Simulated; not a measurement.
# Zr2Se3S3: guest atoms put in, part 3 of 3

The task, for Zr2Se3S3: test it as a host for Zn.

DFT PBE+D3(BJ), scalar-relativistic, plane waves, PAW. The steps go on from the part before.

### 7 The output, continued: 1 Zn put on empty site 1 of 1 host cells, relaxed

Output, continued:

```text
relax step  14: F+E_penalty+E_count = -30812.61343917 eV  Δ(F+E_penalty+E_count) = -7.169e-3 eV  max|allowed force component| = 4.836e-1 eV/Å  Δτ_max = 0.2000 Å  P = -0.803 GPa  Ω = 182.007 Å³  energy of the carried Pulay correction = -9.953e-4 eV  (8 SCF iters, dr2 threshold 9.00e-7 eV, accepted)
relax step  15: F+E_penalty+E_count = -30812.57715250 eV  Δ(F+E_penalty+E_count) = +3.629e-2 eV  max|allowed force component| = 6.904e-1 eV/Å  Δτ_max = 0.1148 Å  P = +0.607 GPa  Ω = 179.853 Å³  energy of the carried Pulay correction = -5.921e-4 eV  (9 SCF iters, dr2 threshold 9.00e-7 eV, rejected (line search))
relax step  16: F+E_penalty+E_count = -30812.66408156 eV  Δ(F+E_penalty+E_count) = -5.064e-2 eV  max|allowed force component| = 7.530e-2 eV/Å  Δτ_max = 0.0555 Å  P = -0.065 GPa  Ω = 181.328 Å³  energy of the carried Pulay correction = -8.686e-4 eV  (11 SCF iters, accepted)
relax step  17: F+E_penalty+E_count = -30812.66536353 eV  Δ(F+E_penalty+E_count) = -1.282e-3 eV  max|allowed force component| = 4.508e-2 eV/Å  Δτ_max = 0.0143 Å  P = +0.072 GPa  Ω = 181.041 Å³  energy of the carried Pulay correction = -8.150e-4 eV  (6 SCF iters, dr2 threshold 3.54e-7 eV, accepted)
relax step  18: F+E_penalty+E_count = -30812.66583812 eV  Δ(F+E_penalty+E_count) = -4.746e-4 eV  max|allowed force component| = 1.086e-2 eV/Å  Δτ_max = 0.0070 Å  P = +0.015 GPa  Ω = 181.169 Å³  energy of the carried Pulay correction = -8.391e-4 eV  (6 SCF iters, dr2 threshold 1.27e-7 eV, accepted)
Initial wavefunctions: pseudopotential atomic-orbital guess (no wavefunctions were taken with the density)
iter 1 solved again at ethr=7.18e-8 eV; its pass at ethr=3.10e-3 eV (dr2=7.32e-5 eV) is discarded
SCF iter   1: F=—  HF=-30812.662222 eV  |F-HF|=—  |Δ(HF+E_count)|=         —  Δρ=4.77e-4  dr2=9.58e-6  ethr=7.18e-8  ⟨swp⟩=3.1  Hψ=29166  notcnv=0
preconditioner: auto → LDOS  [metal: Δε(μ)=0.038 eV  Ē_g=8.664 eV  σ=0.100 eV  W_gap=0.21  n_scr=48 (ndim 8)  ℏωp=20.6 eV  f_vac=0.024  D(μ)=0.71/eV (n_scr^D=2)  β→1.0]
SCF iter   2: F=—  HF=-30812.666785 eV  |F-HF|=—  |Δ(HF+E_count)|=   4.56e-3  Δρ=3.15e-5  dr2=4.02e-6  ethr=9.39e-9  ⟨swp⟩=2.0  Hψ=6304  notcnv=0
SCF iter   3: F=—  HF=-30812.666784 eV  |F-HF|=—  |Δ(HF+E_count)|=   1.32e-6  Δρ=4.71e-5  dr2=8.73e-6  ethr=3.95e-9  ⟨swp⟩=2.0  Hψ=6238  notcnv=0
SCF iter   4: F=—  HF=-30812.666783 eV  |F-HF|=—  |Δ(HF+E_count)|=   1.45e-6  Δρ=6.16e-6  dr2=3.38e-8  ethr=3.95e-9  ⟨swp⟩=2.0  Hψ=5877  notcnv=0
SCF iter   5: F=—  HF=-30812.666783 eV  |F-HF|=—  |Δ(HF+E_count)|=   4.39e-7  Δρ=2.19e-6  dr2=1.14e-8  ethr=3.32e-11  ⟨swp⟩=2.0  Hψ=6305  notcnv=0
SCF iter   6: F=—  HF=-30812.666783 eV  |F-HF|=—  |Δ(HF+E_count)|=   2.15e-8  Δρ=5.76e-7  dr2=7.59e-10  ethr=1.12e-11  ⟨swp⟩=2.0  Hψ=5879  notcnv=0
SCF iter   7: F=-30812.666783 eV  HF=-30812.666783 eV  |F-HF|=2.18e-10  |Δ(HF+E_count)|=  5.46e-10  Δρ=2.08e-7  dr2=5.76e-11  ethr=1.00e-12  ⟨swp⟩=4.4  Hψ=13961  notcnv=0
SCF 19 converged in 7 iterations: F = -30812.666783 eV  dr2 = 5.76e-11
relax step  19: F+E_penalty+E_count = -30812.66678310 eV  Δ(F+E_penalty+E_count) = -9.450e-4 eV  max|allowed force component| = 1.066e-2 eV/Å  Δτ_max = 0.0000 Å  P = +0.015 GPa  Ω = 181.169 Å³  stress off target by 2.41e-2 GPa  SCF on the basis re-selected at this cell (its energy is not comparable with the rows above)  (7 SCF iters)
basis re-selected at this cell: Δ(F+E_penalty+E_count) = -9.450e-4 eV, ΔP = -0.000 GPa vs the last step (what re-selecting the basis moved, of the pressure what is left beyond the Pulay correction that the steps carried, after the strain that the cell walked since its last selection, with what the two solves' SCF thresholds leave and, on support functions, any second-order correction that the steps lacked; it is no measure of the basis error at this ecutwfc). This SCF's stress stands 2.41e-2 GPa from its target on what of the cell is left free (relax.cell.stress_tol is 1.20e-1 GPa) and its largest allowed force component is 1.07e-2 eV/Å (relax.f_tol is 2.50e-2 eV/Å): within both
SCF converged after 7 iterations
Free energy (F): -30812.666783 eV
Harris-Foulkes:  -30812.666783 eV  (|F-HF|=2.18e-10)
Internal energy: -30812.663245 eV  (E = F + TS)
E sigma→0 (E₀):  -30812.665014 eV
Entropy (-TS):   -0.003539 eV (-0.393 meV/atom)
Fermi energy:    10.339045 eV
--- Per-component energies (eV) ---
  E_band       = -1243.252469
  E_kinetic    = 1477.293323
  E_local      = -11763.978968  (includes V_loc(G=0)·N_el)
  E_nonlocal   = -930.336213
  E_hartree    = 5441.713936
  E_xc         = -1068.941002
  E_vxc        = -996.785810  (∫ρ·V_xc dr)
  E_paw        = -15268.862858  (= ΣΔE_a)
  E_vpaw       = 87.129563  (= ΣTr[D̂ρ^β])
  E_aug_tail   = -0.002063  (compensation charges beyond the density's cutoff)
  E_ewald      = -8695.878051
  E_disp       = -3.671349  (pairwise vdW)
  E_smearing   = -0.003539  (= −TS)
  E_closure    = -0.000000  (closes the sum)
  Σ components = -30812.666783   (vs F -30812.666783, Δ=0.00e0)
--- Forces (eV/Å), atoms counted from 1 ---
  atom   1  Zr    -0.00146851    -0.00000000    -0.00889987
  atom   2  Zr     0.00862217     0.00000000     0.00844867
  atom   3  Se    -0.00145760     0.00000000    -0.00409687
  atom   4  Se     0.00076029    -0.00000000     0.00491438
  atom   5  Se    -0.00196400     0.00000000    -0.00033104
  atom   6  S     -0.00892532     0.00000000     0.00149858
  atom   7  S      0.00041481    -0.00000000     0.00050471
  atom   8  S      0.00214091     0.00000000    -0.01066497
  atom   9  Zn     0.00187680    -0.00000000     0.00862581
  max |Σ_I F_I| component: 5.85e-7 eV/Å
--- Stress (GPa, compression-positive) ---
        0.010350      -0.000000      -0.008830
       -0.000000       0.024090      -0.000000
       -0.008830      -0.000000       0.010498
  P = ⅓ Tr σ = 0.0150 GPa (0.150 kbar)
--- Band table (eV; the first three rows and the last of 70) ---
  k-point 0: bands = ["-39.3553", "-39.1726", "-37.4698", "-37.4531", "-37.4197", "-37.3341", "-37.3303", "-36.9992", "-36.9951", "-36.9847", "-36.9774", "-36.9715", "-36.9545", "-36.9498", "-36.9445", "-36.9370", "-36.9321", "-17.4418", "-17.3531", "-17.3095", "-17.2422", "-17.1783", "-17.1495", "-4.5909", "-4.0458", "-2.9815", "-1.8788", "-1.5597", "-1.4926", "2.5330", "2.5666", "2.7365", "2.8043", "2.9449", "3.7220", "4.1350", "4.6882", "5.1164", "5.2987", "6.8235", "7.3449", "7.3884", "7.8018", "7.9070", "8.4144", "8.4810", "8.9447", "9.0868", "9.8261", "10.3197", "10.5065", "10.9211", "11.8204", "12.2657", "12.4190", "12.5630", "12.9761", "13.0626", "13.2620", "13.5192", "13.5580", "14.0414"]
  k-point 1: bands = ["-39.3553", "-39.1726", "-37.4698", "-37.4531", "-37.4197", "-37.3341", "-37.3303", "-36.9992", "-36.9951", "-36.9847", "-36.9774", "-36.9715", "-36.9545", "-36.9498", "-36.9445", "-36.9370", "-36.9321", "-17.4418", "-17.3531", "-17.3095", "-17.2422", "-17.1783", "-17.1495", "-4.5314", "-4.1528", "-2.9177", "-1.8826", "-1.5691", "-1.4874", "2.5428", "2.5667", "2.7331", "2.8125", "2.9449", "3.6666", "4.0933", "4.3909", "5.2054", "5.8243", "6.7915", "7.2385", "7.4101", "7.9590", "7.9822", "8.2532", "8.4017", "8.8127", "8.9510", "9.8409", "10.2369", "10.3572", "11.1221", "11.7917", "12.3261", "12.4842", "12.5761", "12.9515", "13.1340", "13.2382", "13.5261", "13.5399", "14.0933"]
  k-point 2: bands = ["-39.3553", "-39.1726", "-37.4698", "-37.4531", "-37.4197", "-37.3341", "-37.3303", "-36.9992", "-36.9951", "-36.9847", "-36.9774", "-36.9715", "-36.9545", "-36.9498", "-36.9445", "-36.9370", "-36.9321", "-17.4418", "-17.3531", "-17.3095", "-17.2422", "-17.1783", "-17.1495", "-4.3994", "-4.3267", "-2.8588", "-1.8871", "-1.5770", "-1.4835", "2.5537", "2.5669", "2.7309", "2.8207", "2.9449", "3.5764", "4.1188", "4.2335", "5.2023", "6.4304", "6.7631", "7.1232", "7.4270", "7.7506", "8.0184", "8.3492", "8.3843", "8.4931", "8.9578", "9.8691", "10.1548", "10.2832", "11.2095", "11.7771", "12.3664", "12.5598", "12.5880", "12.9273", "13.1774", "13.2135", "13.4696", "13.5589", "14.1045"]
  k-point 69: bands = ["-39.3440", "-39.1616", "-37.4697", "-37.4534", "-37.4196", "-37.3339", "-37.3293", "-36.9996", "-36.9950", "-36.9850", "-36.9768", "-36.9704", "-36.9547", "-36.9497", "-36.9447", "-36.9365", "-36.9311", "-17.5213", "-17.4101", "-17.3636", "-17.3204", "-17.2014", "-17.1545", "-3.2898", "-2.8617", "-2.8072", "-2.2158", "-2.1244", "-2.0633", "2.5986", "2.6966", "2.8283", "2.8455", "2.9454", "3.9380", "4.6731", "4.8784", "5.7310", "6.0826", "6.4458", "6.6566", "6.8070", "7.1782", "7.3151", "7.5342", "7.5922", "7.8280", "7.8958", "8.4110", "8.6869", "8.7641", "8.8000", "11.8590", "12.3055", "12.4055", "12.7403", "13.0018", "13.0558", "13.6625", "13.7575", "13.8502", "14.7430"]
--- Relaxed structure (18 steps of the walk, 16 accepted, 1 SCFs on fresh bases) ---
  F+E_penalty+E_count = -30812.66678310 eV   max|allowed force component| = 1.066e-2 eV/Å   (the final SCF, on the basis selected at the relaxed cell)
  cell:  # Å, volume = 181.1694 Å³
    - [5.385887981914265, 1.3930453007514001e-18, -0.12859878614782955]
    - [9.675641616084107e-19, 3.6111961325652415, 4.615218005971196e-18]
    - [-1.2512342066770683, 1.1319035399627474e-17, 9.344739763372278]
  atoms:
    - { symbol: Zr, position: [0.7265456286278674, 0.5, 0.3228135753420002] }
    - { symbol: Zr, position: [0.312567230467899, -4.7093036470321694e-18, 0.6593265188553808] }
    - { symbol: Se, position: [0.4097407164945778, 3.2249726557962884e-18, 0.169050445421169] }
    - { symbol: Se, position: [0.2554648680261661, 0.5, 0.4414385288686679] }
    - { symbol: Se, position: [0.7850428833157831, -4.1978925938500166e-18, 0.5416079492658435] }
    - { symbol: S, position: [0.13573168629666388, 0.5, 0.8111684320480039] }
    - { symbol: S, position: [0.9289630184517612, -3.11846122936773e-19, 0.172657449535319] }
    - { symbol: S, position: [0.6451691500717361, 0.5, 0.8051080472931115] }
    - { symbol: Zn, position: [0.6341081516475451, 3.5587503069025415e-17, 0.9657189422705054] }
```

Run time: 7.6 min. Hardware: 2 threads of Intel Xeon 6975P-C (Granite Rapids), shared host; peak memory 1 GiB.

The steps of the relaxation:

```csv
step,energy from step 1 (eV/cell),largest force component (eV/Å),pressure (GPa),volume (Å³)
1,0.0000,0.5602,-0.13,176.74
2,-0.0095,0.5335,0.91,175.83
3,-0.0387,0.1808,0.02,176.79
4,-0.0499,0.1139,-0.02,177.33
5,-0.0555,0.0782,0.05,176.97
6,-0.0635,0.0772,0.07,176.90
7,-0.0809,0.2041,0.14,176.93
8x,-0.0437,0.5418,0.58,177.13
9,-0.0911,0.1619,0.06,177.69
10,-0.1085,0.1140,-0.07,178.45
11,-0.1430,0.1339,-0.03,179.46
12,-0.2197,0.2417,0.01,180.77
13,-0.3003,0.3797,-0.08,181.88
14,-0.3074,0.4836,-0.80,182.01
15x,-0.2711,0.6904,0.61,179.85
16,-0.3581,0.0753,-0.07,181.33
17,-0.3594,0.0451,0.07,181.04
18,-0.3598,0.0109,0.02,181.17
19,-0.3608,0.0107,0.01,181.17
```

Step 1 is the start. Step 19 repeats the geometry before on a plane-wave basis chosen anew for that cell, so the energy can jump there without any move; the table keeps such jumps. 2 steps were tried and not accepted (marked x).

| input's cell | before | after | change |
| --- | --- | --- | --- |
| a (Å) | 5.408 | 5.387 | -0.4 % |
| b (Å) | 3.605 | 3.611 | +0.2 % |
| c (Å) | 9.144 | 9.428 | +3.1 % |
| β (°) | 97.51 | 98.99 | +1.48° |
| volume (Å³/atom) | 19.64 | 20.13 | +2.5 % |

Largest move: Zn9, 1.26 Å, apart from the change of the cell.

### 8 Variant: ecutwfc 200 eV, ecutrho_ratio 4, scf.algorithm density_mixing

File input.yaml:

```yaml
crystal:
  lattice:
    - [5.3858879819, 0.0, -0.1285987861]
    - [0.0, 3.6111961326, 0.0]
    - [-1.2512342067, 0.0, 9.3447397634]
  atoms:
    - { symbol: Zr, position: [0.7265456286, 0.5, 0.3228135753] }
    - { symbol: Zr, position: [0.3125672305, 0.0, 0.6593265189] }
    - { symbol: Se, position: [0.4097407165, 0.0, 0.1690504454] }
    - { symbol: Se, position: [0.255464868, 0.5, 0.4414385289] }
    - { symbol: Se, position: [0.7850428833, 0.0, 0.5416079493] }
    - { symbol: S, position: [0.1357316863, 0.5, 0.811168432] }
    - { symbol: S, position: [0.9289630185, 0.0, 0.1726574495] }
    - { symbol: S, position: [0.6451691501, 0.5, 0.8051080473] }
    - { symbol: Zn, position: [0.6341081516, 0.0, 0.9657189423] }
basis:
  ecutwfc: "200 eV"
  ecutrho_ratio: 4
kpoints:
  mp_grid: { grid: [6, 8, 4] }
hamiltonian:
  xc: pbe
  dispersion: d3bj
scf:
  occupations: { method: gaussian, width: 0.1 }
  algorithm: density_mixing
output:
  forces: true
  eigenvalues: true
  stress: true
```

Command:

```console
$ dft run input.yaml --threads 2 --pin off --max-ram 5120MiB --backend cpu --events-out ev --progress --plain --runs-dir out
```

The program printed (excerpt; [...] marks lines left out):

```text
Warning: basis.ecutwfc = 200 eV is below the records' recommended 420 eV, and the density's cutoff is lower with it unless basis.ecutrho_ratio is high enough to keep the records' density cutoff: compare with a run at a higher cutoff
Warning: basis.ecutrho_ratio = 4 (ecutrho = 800 eV) is below the records' recommended 1680 eV
Warning: RAYON_NUM_THREADS=2 ignored (pool sized by the plan → 2); use --threads N
[...]
Pseudopotentials: kind: paw
Pseudopotential: Zr, paw, valence charge 12, recommended cutoff 420 eV (normal), Zr.paw
Pseudopotential: Se, paw, valence charge 16, recommended cutoff 420 eV (normal), Se.paw
[...]
  atom   2  Zr    -0.07195111     0.00000000    -0.22811088
  atom   3  Se    -0.05111452    -0.00000000     0.05530792
  atom   4  Se     0.01254103     0.00000000    -0.07267778
  atom   5  Se     0.00138901    -0.00000000     0.01623738
  atom   6  S     -0.00774740    -0.00000000     0.08534954
  atom   7  S      0.10697325     0.00000000    -0.01128073
  atom   8  S      0.06983607     0.00000000    -0.00521459
[...]
--- Stress (GPa, compression-positive) ---
        0.006397      -0.000000       0.123238
       -0.000000       0.308904      -0.000000
        0.123239      -0.000000       0.314175
  P = ⅓ Tr σ = 0.2098 GPa (2.098 kbar)
--- Band table (eV; the first three rows and the last of 70) ---
[...]
```

Wall time 8.7 s (2 threads of Intel Xeon 6975P-C (Granite Rapids), shared host); peak memory 0.55 GiB.

```csv
run,ending,energy change,pressure (GPa),gap (eV),force (eV/Å),cycles,time
step 6,converged,0,0.0,0.00,0.01,-,7.6 min
variant,converged,+2.07 eV/atom,0.2,0.00,0.24,10,8.7 s
```

Changing the cutoff, numerical grids and solver moves the energy by +2.07 eV/atom, and the largest force goes from 0.01 to 0.24 eV/Å. The log warns that the cutoff is under what these potentials recommend, so the shift holds truncation error. The variant is not converged in its settings.

### 9 The cases side by side

Reference energies from separate runs at this level: Zn metal -3319.448 eV an atom. All energies are at zero smearing, without zero-point or thermal terms.

```csv
case,formula,energy (eV/cell),energy per guest taken up (eV),mean voltage (V),ΔV (%),Δ of the computed cell's vectors (%),space group,gap (eV)
1 Zn put on empty site 1 in one host cell,Zr2ZnSe3S3,-30812.6650,-0.20,0.10,+2.0,+2.1 -1.8 +2.3,Pm,0
```

Surroundings of the first guest after relaxing: case 1, 4 host atoms (SSe) from 2.32 Å.

### 10 Results

What follows sums up all 3 parts.

```
                                                                                       quantity                                                         value
                                                      1 Zn put on empty site 1 in one host cell                    -0.20 eV (0.10 V), volume +2.0 %, gap 0 eV
step 8, run with ecutwfc 200 eV, ecutrho_ratio 4, scf.algorithm density_mixing (against step 6)  +2.07 eV/atom; the largest force goes from 0.01 to 0.24 eV/Å
```

In words: Uptake of Zn from Zn metal is favourable, by 0.20 eV at best (0.10 V), with the volume changing by +2.0 %. 
